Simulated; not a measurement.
# H on a two-dimensional sheet of WS₂: a line through a two-coordinate scan

One line of a two-coordinate grid on H on a two-dimensional sheet of WS₂ (3 atoms of substrate and one adsorbate in a 1 × 1 cell): position of H4 along the long diagonal of the hexagonal surface cell, from above S3 is varied, at height of H4 above the plane of S3 = 1.06 Å.

Program: an electronic-structure code. Level of theory: DFT PBE+D3(BJ), scalar-relativistic, plane waves, PAW. These are calculated values, not measurements.

33 further runs of the same task are left out: 33 set aside as unsound or not needed.

**1. The structure to begin with**

It takes space group P3m1 (No. 156, trigonal). Conventional cell: a = 3.160 Å, b = 3.160 Å, c = 20.152 Å, α = 90.00°, β = 90.00°, γ = 120.00°. S (site symmetry 3m) is surrounded by 3 W at 2.41 Å. Around W (site symmetry 3m) lie 6 S at 2.41 Å. H (site symmetry 3m) is surrounded by 1 S at 1.06 Å.

As a file:

```
CELL_PARAMETERS angstrom
3.15955 0.00000 0.00000
-1.57977 2.73625 0.00000
0.00000 0.00000 20.15213
ATOMIC_POSITIONS crystal
S 0.33333 0.66667 0.19849
W 0.66667 0.33333 0.27670
S 0.33333 0.66667 0.35491
H 0.33333 0.66667 0.40751
```

This is the geometry of the first run shown, built on a cell relaxed beforehand with the same method.

**2. The scan**

Atoms count from 1 in the order of the input.

H is moved along a line over the surface and along the normal, above a rigid substrate.

First coordinate, position of H4 along the long diagonal of the hexagonal surface cell, from above S3: 9 values from 0.00 to 4.86 Å, periodic. Second coordinate, height of H4 above the plane of S3: 8 values from −0.30 to 3.11 Å.

Nothing else is relaxed. Points are written as (first, second).

**3. Point (0.00 Å, 1.06 Å)**

A dipole layer in the vacuum cancels the field that periodic copies would set up if the slab's two faces differ.

File input.yaml:

```yaml
crystal:
  lattice:
    - [3.1595457183, 0.0, 0.0]
    - [-1.5797728592, 2.7362468565, 0.0]
    - [0.0, 0.0, 20.1521286713]
  atoms:
    - { symbol: S, position: [0.3333333333, 0.6666666667, 0.1984901975] }
    - { symbol: W, position: [0.6666666667, 0.3333333333, 0.2766985241] }
    - { symbol: S, position: [0.3333333333, 0.6666666667, 0.3549068581] }
    - { symbol: H, position: [0.3333333333, 0.6666666667, 0.4075067605], spin: 1.0 }
basis:
  ecutwfc: 420
kpoints:
  mp_grid: { grid: [9, 9, 1] }
hamiltonian:
  xc: pbe
  pseudopotentials: { kind: paw, paw: { folder: soft_1 } }
  dispersion: d3bj
scf:
  occupations: { method: gaussian, width: 0.05 }
output:
  forces: true
  eigenvalues: true
  populations: true
magnetization:
  spin_polarized: true
efield:
  axis: 3
  dipole_correction: true
  ramp_width: 0.04
```

On the command line:

```console
dft run input.yaml --threads 1 --pin off --max-ram 3072MiB --backend cpu --events-out ev --progress --plain --runs-dir out
```

Output (excerpt; [...] marks lines left out):

```text
Warning: RAYON_NUM_THREADS=1 ignored (pool sized by the plan → 1); use --threads N
[...]
Pseudopotentials: kind: paw
Pseudopotential: S, paw, valence charge 6, recommended cutoff 420 eV (normal), <dir>
Pseudopotential: W, paw, valence charge 14, recommended cutoff 420 eV (normal), <dir>
Pseudopotential: H, paw, valence charge 1, recommended cutoff 420 eV (normal), <dir>
Functional definition: PBE
[...]
Crystal: 4 atoms, lattice volume = 174.221 Å³
Basis set: ecut = 420 eV, 3367 PW (Γ), exchange–correlation on 48×48×270 points (8 copies of the dense FFT grid, shifted against one another)
Bands: 18, of which v1, the nominal top of the filled ones, is band 14 counted from 1 (13 counted from 0)
Symmetry: 6 space group operations
k-points: 12 of 81 (time reversal used)
[...]
Starting moments: Σ|m| = 1 μB on 1 of 4 sites
[...]
SCF iter   1: F=—  HF=-12205.358178 eV  |F-HF|=—  |Δ(HF+E_count)|=         —  Δρ=2.93e-2 (↑1.82e-2 ↓2.93e-2)  dr2=2.81e0  dr2_m=2.92e-1  M=0.258 μB ∫|m|=0.309 μB  β_m=0.30  ethr=3.10e-3  p=-0.000 e·Å  D=-6.79e-7 V/Å  ΔV_dip=0.00 eV  dr2_dipole=2.49e-1  V_vac-E_F(+/−)=4.94/4.94 eV  [...]
spin-set hold released at iteration 8 (site moments contracting): the magnetisation degrees of freedom join the quasi-Newton model from the next iteration; the mixer history was flushed
[...]
density mixer auto → broyden: no gap read (density of states about μ 1.09 of a free-electron gas's, 12 screened modes)
[...]
WARN: the starting moments were not kept: the SCF closed with an absolute magnetisation of 4.8e-5 μB, where they sum to 1 μB in size (1 site). That is at most 0.1 of that sum. Measured as dr2_m measures the in/out step, that magnetisation stands 2.9e-10 eV from none, at or under the [...]
this state was not tested for a lower state beside it, because the mixer in use, unlike msr1, does not test its closes by its own steps (another_mixer; see scf.mixing.algorithm and scf.lower_state_search)
SCF converged after 19 iterations
Magnetization: 0.0000 μB (13.5000 up, 13.5000 down)
Absolute magnetization: 0.0000 μB (∫|ρ↑−ρ↓|, with the PAW one-centre terms)
Spin contamination: 0.0000 ħ² per cell (⟨S²⟩ above its minimum at these occupations)
Per-site moments (μB) at R_I (Å): [(-4.1266107888912464e-8, 0.9944206326409063), (1.9612301940117726e-5, 0.9944206326409063), (1.0419613722989963e-6, 0.4372500005208314), (1.6553438982038284e-7, 0.4372500005208314)]
Free energy (F): -12205.193434 eV
[...]
E sigma→0 (E₀):  -12205.191232 eV
Entropy (-TS):   -0.004403 eV (-1.101 meV/atom)
Fermi energy:    1.888465 eV
Dipole field:    D = 0.101591 V/Å  (p = 0.097812 e·Å, saw-weighted, corrected)
Work function:   Φ+ = 2.3048 eV   Φ− = 4.3521 eV
Levels:          The Fermi level and band energies are counted from a zero that moves with the ramp; work functions are not
[...]
--- Forces (eV/Å), atoms counted from 1 ---
  atom   1  S     -0.00000000    -0.00000000    -0.35836213
  atom   2  W     -0.00000000    -0.00000000    -0.73497584
  atom   3  S     -0.00000000     0.00000000   -15.79708658
  atom   4  H      0.00000000    -0.00000000    16.89043807
[...]
--- Band table (eV; the first three rows and the last of 24) ---
  k-point 0 ↑: bands = ["-73.6445", "-37.9982", "-37.7473", "-37.7473", "-16.6629", "-13.7436", "-9.1944", "-4.3936", "-2.9725", "-2.9725", "-1.6638", "-1.6638", "-0.6214", "2.2968", "2.2968", "2.7900", "3.1699", "3.1699"]
[...]
--- Löwdin populations: 4 sites ---
  site symbol       q [e]    m [muB]
     0      S      6.0616    -0.0000
     1      W     13.7048     0.0000
     2      S      5.9438     0.0000
     3      H      0.8974     0.0000
  spilling = 0.014533 (of n_electrons = 27.000000)
```

Run time: 18 s. Hardware: 1 thread of Arm Neoverse V2, shared host; peak memory 0.38 GiB.

This gives work function 2.30 eV (top face), 4.35 eV (bottom face); dipole along +c 0.098 e·Å per cell.

**4. Grid point (0.61 Å, 1.06 Å)**

input.yaml, as its differences from that of step 3:

```diff
@@ -9,3 +9,3 @@
     - { symbol: S, position: [0.3333333333, 0.6666666667, 0.3549068581] }
-    - { symbol: H, position: [0.3333333333, 0.6666666667, 0.4075067605], spin: 1.0 }
+    - { symbol: H, position: [0.4444444444, 0.5555555556, 0.4075067605], spin: 1.0 }
 basis:
```

On the command line:

```console
dft run input.yaml --threads 1 --pin off --max-ram 3072MiB --backend cpu --events-out ev --progress --plain --runs-dir out
```

Output (excerpt; [...] marks lines left out):

```text
[...]
WARN: the starting moments were not kept: the SCF closed with an absolute magnetisation of 1.2e-5 μB, where they sum to 1 μB in size (1 site). That is at most 0.1 of that sum. Measured as dr2_m measures the in/out step, that magnetisation stands 2.1e-11 eV from none, at or under the [...]
SCF converged after 17 iterations
Magnetization: 0.0000 μB (13.5000 up, 13.5000 down)
Absolute magnetization: 0.0000 μB (∫|ρ↑−ρ↓|, with the PAW one-centre terms)
Spin contamination: 0.0000 ħ² per cell (⟨S²⟩ above its minimum at these occupations)
Per-site moments (μB) at R_I (Å): [(-6.334675729549719e-7, 0.9944206325825955), (4.36070923032151e-6, 0.9944206325825955), (3.0934587384998667e-7, 0.5040828839750786), (5.598352019597051e-7, 0.5040828839750786)]
Free energy (F): -12206.889065 eV
[...]
E sigma→0 (E₀):  -12206.887711 eV
Entropy (-TS):   -0.002707 eV (-0.677 meV/atom)
Fermi energy:    1.603838 eV
Dipole field:    D = 0.084203 V/Å  (p = 0.081071 e·Å, saw-weighted, corrected)
Work function:   Φ+ = 2.7619 eV   Φ− = 4.4588 eV
Levels:          The Fermi level and band energies are counted from a zero that moves with the ramp; work functions are not
[...]
--- Forces (eV/Å), atoms counted from 1 ---
  atom   1  S      0.02827211    -0.01632291    -0.18904294
  atom   2  W      0.04083581    -0.02357657    -1.32861229
  atom   3  S     -2.35203740     1.35794943    -3.41723908
  atom   4  H      2.28293121    -1.31805095     4.93488874
[...]
--- Band table (eV; the first three rows and the last of 50) ---
  k-point 0 ↑: bands = ["-73.7081", "-38.0621", "-37.8398", "-37.7788", "-16.1190", "-13.7307", "-8.5418", "-4.3511", "-2.9881", "-2.9457", "-1.8049", "-1.6827", "-0.6103", "1.8984", "2.3476", "3.0475", "3.0838", "3.0975"]
[...]
--- Löwdin populations: 4 sites ---
  site symbol       q [e]    m [muB]
     0      S      6.0596    -0.0000
     1      W     13.6936     0.0000
     2      S      5.9749     0.0000
     3      H      0.9226     0.0000
  spilling = 0.012939 (of n_electrons = 27.000000)
```

It took 27 s on 1 thread of Arm Neoverse V2, shared host; peak memory 0.43 GiB.

Read from this run: work function 2.76 eV (top face), 4.46 eV (bottom face); dipole along +c 0.081 e·Å per cell.

**5. The run at (1.22 Å, 1.06 Å)**

input.yaml, as its differences from that of step 4:

```diff
@@ -9,3 +9,3 @@
     - { symbol: S, position: [0.3333333333, 0.6666666667, 0.3549068581] }
-    - { symbol: H, position: [0.4444444444, 0.5555555556, 0.4075067605], spin: 1.0 }
+    - { symbol: H, position: [0.5555555556, 0.4444444444, 0.4075067605], spin: 1.0 }
 basis:
```

On the command line:

```console
dft run input.yaml --threads 1 --pin off --max-ram 3072MiB --backend cpu --events-out ev --progress --plain --runs-dir out
```

Output (excerpt; [...] marks lines left out):

```text
[...]
at 1 of the mixer's solves, the last at iteration 16, it left a direction of its history that read negative out of its fit and stepped the other way along it
this state was not tested for a lower state beside it, because the mixer in use, unlike msr1, does not test its closes by its own steps (another_mixer; see scf.mixing.algorithm and scf.lower_state_search)
SCF converged after 25 iterations
Magnetization: 0.2488 μB (13.6244 up, 13.3756 down)
Absolute magnetization: 0.2602 μB (∫|ρ↑−ρ↓|, with the PAW one-centre terms)
Spin contamination: 0.0020 ħ² per cell (⟨S²⟩ above its minimum at these occupations)
Per-site moments (μB) at R_I (Å): [(0.0022885437929979187, 0.9944206325825955), (0.05529792039990889, 0.9944206325825955), (0.010957396551965136, 0.6654588845500613), (0.06996828341171227, 0.6654588845500613)]
Free energy (F): -12207.123879 eV
[...]
Work function:   Φ+ = 4.3002 eV   Φ− = 4.6858 eV
Levels:          The Fermi level and band energies are counted from a zero that moves with the ramp; work functions are not
[...]
--- Forces (eV/Å), atoms counted from 1 ---
  atom   1  S      0.04446289    -0.02567066    -0.02162410
  atom   2  W      0.17333638    -0.10007581    -1.63859773
  atom   3  S      0.58241464    -0.33625725     1.71403730
  atom   4  H     -0.80021263     0.46200298    -0.05382015
[...]
--- Band table (eV; the first three rows and the last of 50) ---
  k-point 0 ↑: bands = ["-74.1893", "-38.5125", "-38.3133", "-38.2890", "-15.8026", "-13.9730", "-7.8043", "-4.1205", "-3.3218", "-3.2960", "-2.1976", "-2.0722", "-0.8911", "1.5971", "2.2083", "2.5559", "2.6326", "2.9997"]
[...]
--- Löwdin populations: 4 sites ---
  site symbol       q [e]    m [muB]
     0      S      6.0682     0.0046
     1      W     13.6486     0.0800
     2      S      5.9867     0.0217
     3      H      1.0007     0.1268
  spilling = 0.010952 (of n_electrons = 27.000000)
```

It took 35 s on 1 thread of Arm Neoverse V2, shared host; peak memory 0.43 GiB.

Read from this run: work function 4.30 eV (top face), 4.69 eV (bottom face); dipole along +c 0.018 e·Å per cell.

**6. Grid point (1.82 Å, 1.06 Å)**

input.yaml, as its differences from that of step 5:

```diff
@@ -9,3 +9,3 @@
     - { symbol: S, position: [0.3333333333, 0.6666666667, 0.3549068581] }
-    - { symbol: H, position: [0.5555555556, 0.4444444444, 0.4075067605], spin: 1.0 }
+    - { symbol: H, position: [0.6666666667, 0.3333333333, 0.4075067605], spin: 1.0 }
 basis:
```

On the command line:

```console
dft run input.yaml --threads 1 --pin off --max-ram 3072MiB --backend cpu --events-out ev --progress --plain --runs-dir out
```

Output (excerpt; [...] marks lines left out):

```text
[...]
this state was not tested for a lower state beside it, because the mixer in use, unlike msr1, does not test its closes by its own steps (another_mixer; see scf.mixing.algorithm and scf.lower_state_search)
SCF converged after 16 iterations
Magnetization: 0.9753 μB (13.9877 up, 13.0123 down)
Absolute magnetization: 0.9853 μB (∫|ρ↑−ρ↓|, with the PAW one-centre terms)
Spin contamination: 0.0070 ħ² per cell (⟨S²⟩ above its minimum at these occupations)
Per-site moments (μB) at R_I (Å): [(0.008414389970563112, 0.9944206326409063), (0.18174132402928903, 0.9944206326409063), (0.05878051717229697, 0.8702847130185265), (0.46243027784463203, 0.8702847130185265)]
Free energy (F): -12206.913596 eV
[...]
E sigma→0 (E₀):  -12206.913178 eV
Entropy (-TS):   -0.000836 eV (-0.209 meV/atom)
Fermi energy:    0.773786 eV
Dipole field:    D = -0.012408 V/Å  (p = -0.011946 e·Å, saw-weighted, corrected)
Work function:   Φ+ = 4.6679 eV   Φ− = 4.4179 eV
Levels:          The Fermi level and band energies are counted from a zero that moves with the ramp; work functions are not
[...]
--- Forces (eV/Å), atoms counted from 1 ---
  atom   1  S     -0.00000000     0.00000000     0.06167378
  atom   2  W     -0.00000000     0.00000000    -1.27256143
  atom   3  S      0.00000000    -0.00000000     0.54549453
  atom   4  H      0.00000000    -0.00000000     0.66537812
[...]
--- Band table (eV; the first three rows and the last of 24) ---
  k-point 0 ↑: bands = ["-74.5099", "-38.8303", "-38.6194", "-38.6194", "-15.7455", "-14.0712", "-7.7171", "-3.9693", "-3.5053", "-3.5053", "-2.2895", "-2.2895", "-1.1091", "1.6121", "2.1237", "2.1237", "2.3928", "2.3928"]
[...]
--- Löwdin populations: 4 sites ---
  site symbol       q [e]    m [muB]
     0      S      6.0809     0.0138
     1      W     13.6002     0.2645
     2      S      6.0195     0.0474
     3      H      1.0268     0.6149
  spilling = 0.010098 (of n_electrons = 27.000000)
```

It took 13 s on 1 thread of Arm Neoverse V2, shared host; peak memory 0.37 GiB.

This gives work function 4.67 eV (top face), 4.42 eV (bottom face); dipole along +c -0.012 e·Å per cell.

[end of part 1 of 2]
